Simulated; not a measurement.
# Ge2H3 (quartet): one geometry, many settings

What do other methods and options give for Ge2H3 (quartet) at this geometry, and how long do they take?

Computed with an electronic-structure code, Gaussian basis. Level: the settings change from run to run.

19 further runs of the same task are left out: 6 that didn't finish, 13 set aside as unsound or not needed.

## 1. What is computed

The geometry is a PBE0/def2-TZVP stationary point (not a proven minimum) of the parent state, kept for this charge and spin. No spin-orbit coupling is included. The filled d shell of Ge may be among the frozen orbitals whatever the setting's name suggests; the logs give the count.

5 atoms, charge 0, spin multiplicity 4.

Atoms are counted from 1 here; the program's logs count them from 0.

Bond lengths: Ge1–Ge2 2.489 Å, Ge1–H3 1.550 Å, Ge1–H4 1.544 Å, Ge1–H5 1.544 Å. Angles: Ge2–Ge1–H3 104.2°, Ge2–Ge1–H4 115.6°, Ge2–Ge1–H5 115.6°, H3–Ge1–H4 106.7°, H3–Ge1–H5 106.7°, H4–Ge1–H5 107.3°.

## 2. BCCD(T) on UHF/cc-pVDZ

File in.yaml:

```yaml
crystal:
  periodic: [false, false, false]
  atoms:
    - {symbol: Ge, position_ang: [-0.001989, 0.000001, 1.207499]}
    - {symbol: Ge, position_ang: [-0.001381, -0.000001, -1.281547]}
    - {symbol: H, position_ang: [1.500233, -0.000013, 1.588157]}
    - {symbol: H, position_ang: [-0.628647, 1.243483, 1.874144]}
    - {symbol: H, position_ang: [-0.628670, -1.243469, 1.874145]}
basis:
  gaussian: {orbitals: cc-pVDZ}
magnetization: {spin_polarized: true, initial_magnetization: 3}
correlation: {method: bccd_t, electrons: outside_noble_gas, diis_vectors: 1}
scf: {lower_state_search: off}
```

Command:

```
> dft run in.yaml --threads 1 --pin off --events-out ev --progress --plain --max-ram 2393MiB
```

The log of the run (excerpt; [...] marks lines left out):

```text
Functional definition: HF
  name "HF"
  cite "Fock, Z. Phys. 61, 126 (1930) doi:10.1007/BF01340294"
  parent pbe
[...]
784 factors; integrals over basis functions are off by at most 9.9e-4 eV
[...]
mean field -112991.15147246 eV, -4152.3482284598 hartree, gradient 2.1e-6 eV, S^2 3.757356; 0 other end points of the search recorded, 0 dependent functions left out
28 core orbitals not correlated: weight in the atoms' cores, before any rotation towards them, 0.999 or more for the frozen orbitals, at most 0.000 for the correlated occupied ones
reference -112991.15147246 eV, -4152.3482284598 hartree; 7, 4 occupied and 34, 37 virtual orbitals, 784 factors
second order -3.90968228 eV of doubles, -0.00000000 eV of singles
cycle   1  -4.64652616 eV  change   -7.4e-1 eV  update   7.0e-2
[...]
cycle  14  -4.92093113 eV  change   -1.7e-6 eV  update   1.0e-5
perturbative correction -0.12999215 eV, -0.0047771234 hartree
Total energy: -112996.20239574 eV, -4152.5338464666 hartree
Checks for a lower state left out: stability, starts, cluster_reference, orbital_swaps, neighbouring_geometries, increment
```

It took 3.1 s on 1 thread of Arm Neoverse V1, shared host.

From the report: ⟨S²⟩ of the determinant 3.757 (pure quartet: 3.75); correlation -5.0509 eV; largest double amplitude 0.05.

## 3. BCCD(T)/cc-pVDZ

Edit in.yaml of step 2 so:

```diff
@@ -11,3 +11,5 @@
 magnetization: {spin_polarized: true, initial_magnetization: 3}
-correlation: {method: bccd_t, electrons: outside_noble_gas, diis_vectors: 1}
+hamiltonian: {xc: {name: r2SCAN}}
+correlation: {method: bccd_t, electrons: outside_noble_gas}
+accuracy: high
 scf: {lower_state_search: off}
```

Same command.

The log of the run (excerpt; [...] marks lines left out):

```text
Functional definition: r2SCAN
  name "r2SCAN"
  cite "Furness, Kaplan, Ning, Perdew & Sun, J. Phys. Chem. Lett. 11, 8208 (2020) doi:10.1021/acs.jpclett.0c02405"
  cite "Furness, Kaplan, Ning, Perdew & Sun, J. Phys. Chem. Lett. 11, 9248 (2020) doi:10.1021/acs.jpclett.0c03077"
  parent r2scan
[...]
1485 factors; integrals over basis functions are off by at most 4.7e-9 eV
[...]
mean field -113080.04468929 eV, -4155.6149939241 hartree, gradient 3.1e-8 eV, S^2 3.752772; 0 other end points of the search recorded, 0 dependent functions left out
28 core orbitals not correlated: weight in the atoms' cores, before any rotation towards them, 0.999 or more for the frozen orbitals, at most 0.000 for the correlated occupied ones
reference -112990.35801007 eV, -4152.3190692546 hartree; 7, 4 occupied and 34, 37 virtual orbitals, 1485 factors
second order -4.16248818 eV of doubles, -0.27620396 eV of singles
cycle   1  -5.07814928 eV  change   -6.5e-1 eV  update   6.2e-2
[...]
cycle  23  -5.30241148 eV  change  -3.6e-10 eV  update   1.1e-9
perturbative correction -0.12939327 eV, -0.0047551150 hartree
Total energy: -112995.78981482 eV, -4152.5186843972 hartree
Checks for a lower state left out: stability, starts, cluster_reference, orbital_swaps, neighbouring_geometries, increment
```

Wall time 19 s (1 thread of Arm Neoverse V1, shared host); peak memory 0.29 GiB.

From the report: ⟨S²⟩ of the determinant 3.753 (pure quartet: 3.75); correlation -5.4318 eV; largest double amplitude 0.05.

## 4. CCSDTQ on ROHF/STO-3G

Edit in.yaml of step 3 so:

```diff
@@ -9,7 +9,6 @@
 basis:
-  gaussian: {orbitals: cc-pVDZ}
-magnetization: {spin_polarized: true, initial_magnetization: 3}
-hamiltonian: {xc: {name: r2SCAN}}
-correlation: {method: bccd_t, electrons: outside_noble_gas}
+  gaussian: {orbitals: STO-3G}
+magnetization: {spin_polarized: false, initial_magnetization: 3}
+correlation: {method: ccsdtq, electrons: outside_noble_gas}
 accuracy: high
-scf: {lower_state_search: off}
+output: {forces: true}
```

Same command.

The log of the run (excerpt; [...] marks lines left out):

```text
Functional definition: HF
  name "HF"
  cite "Fock, Z. Phys. 61, 126 (1930) doi:10.1007/BF01340294"
  parent pbe
[...]
523 factors; integrals over basis functions are off by at most 6.4e-9 eV
[...]
mean field -111706.94903609 eV, -4105.1546593868 hartree, gradient 2.2e-8 eV, S^2 3.750000; 0 other end points of the search recorded, 0 dependent functions left out
[...]
28 core orbitals not correlated, not the lowest: weight in the atoms' cores, before any rotation towards them, 0.581 or more for the frozen orbitals, at most 0.417 for the correlated occupied ones
reference -111706.94903609 eV, -4105.1546593868 hartree; 7, 4 occupied and 4, 7 virtual orbitals, 523 factors
second order -1.13681186 eV of doubles, -0.00039074 eV of singles
cycle   1  -1.52260887 eV  change   -3.9e-1 eV  update   5.8e-2
[...]
cycle  21  -1.78625538 eV  change   5.0e-10 eV  update  4.4e-10
[...]
Total energy: -111708.73529147 eV, -4105.2203030614 hartree
Atom 0 at    -0.001989     0.000001     1.207499 Å, force     0.706629    -0.000007     0.073157 eV/Å
Atom 1 at    -0.001381    -0.000001    -1.281547 Å, force    -0.231300     0.000003     1.785026 eV/Å
Atom 2 at     1.500233    -0.000013     1.588157 Å, force    -1.418847     0.000013    -0.235305 eV/Å
Atom 3 at    -0.628647     1.243483     1.874144 Å, force     0.471749    -1.086053    -0.811438 eV/Å
Atom 4 at    -0.628670    -1.243469     1.874145 Å, force     0.471769     1.086043    -0.811440 eV/Å
Dipole moment:    -0.033835     0.000000    -0.127129 e Å
```

Wall time 89 s (1 thread of Arm Neoverse V1, shared host); peak memory 0.71 GiB.

From the report: correlation -1.7863 eV; T1 0.007; largest double amplitude 0.09.

## 5. All runs side by side

Where basis and cores are those of an earlier UCCSDT(Q)/cc-pVDZ run (-112996.2370 eV), and the state is the same kind, the miss against it is given.

```tsv
level	correlated	functions	energy (eV)	from UCCSDT(Q) (meV)	time
BCCD(T) on UHF/cc-pVDZ	outside noble gas	69	-112996.2024	34.6	3.1 s
BCCD(T)/cc-pVDZ (on r2SCAN orbitals)	outside noble gas	69	-112995.7898	447.2	19 s
CCSDTQ on ROHF/STO-3G	outside noble gas	39	-111708.7353		89 s
```

## 6. Summary of results

| quantity | value |
| --- | --- |
| runs | 3 |
| quickest | BCCD(T) on UHF/cc-pVDZ, 3.1 s |
| slowest | CCSDTQ on ROHF/STO-3G, 89 s |

**Reading.** Total energies in different bases, with other cores or another treatment of relativity can't be set against each other. CCSDTQ on ROHF/STO-3G took 29 times as long as BCCD(T) on UHF/cc-pVDZ; the jobs differ in more than the method. Among the correlated runs with a miss given, it spans +35 to +447 meV. Cores frozen from Kohn-Sham orbitals shift the total energy.
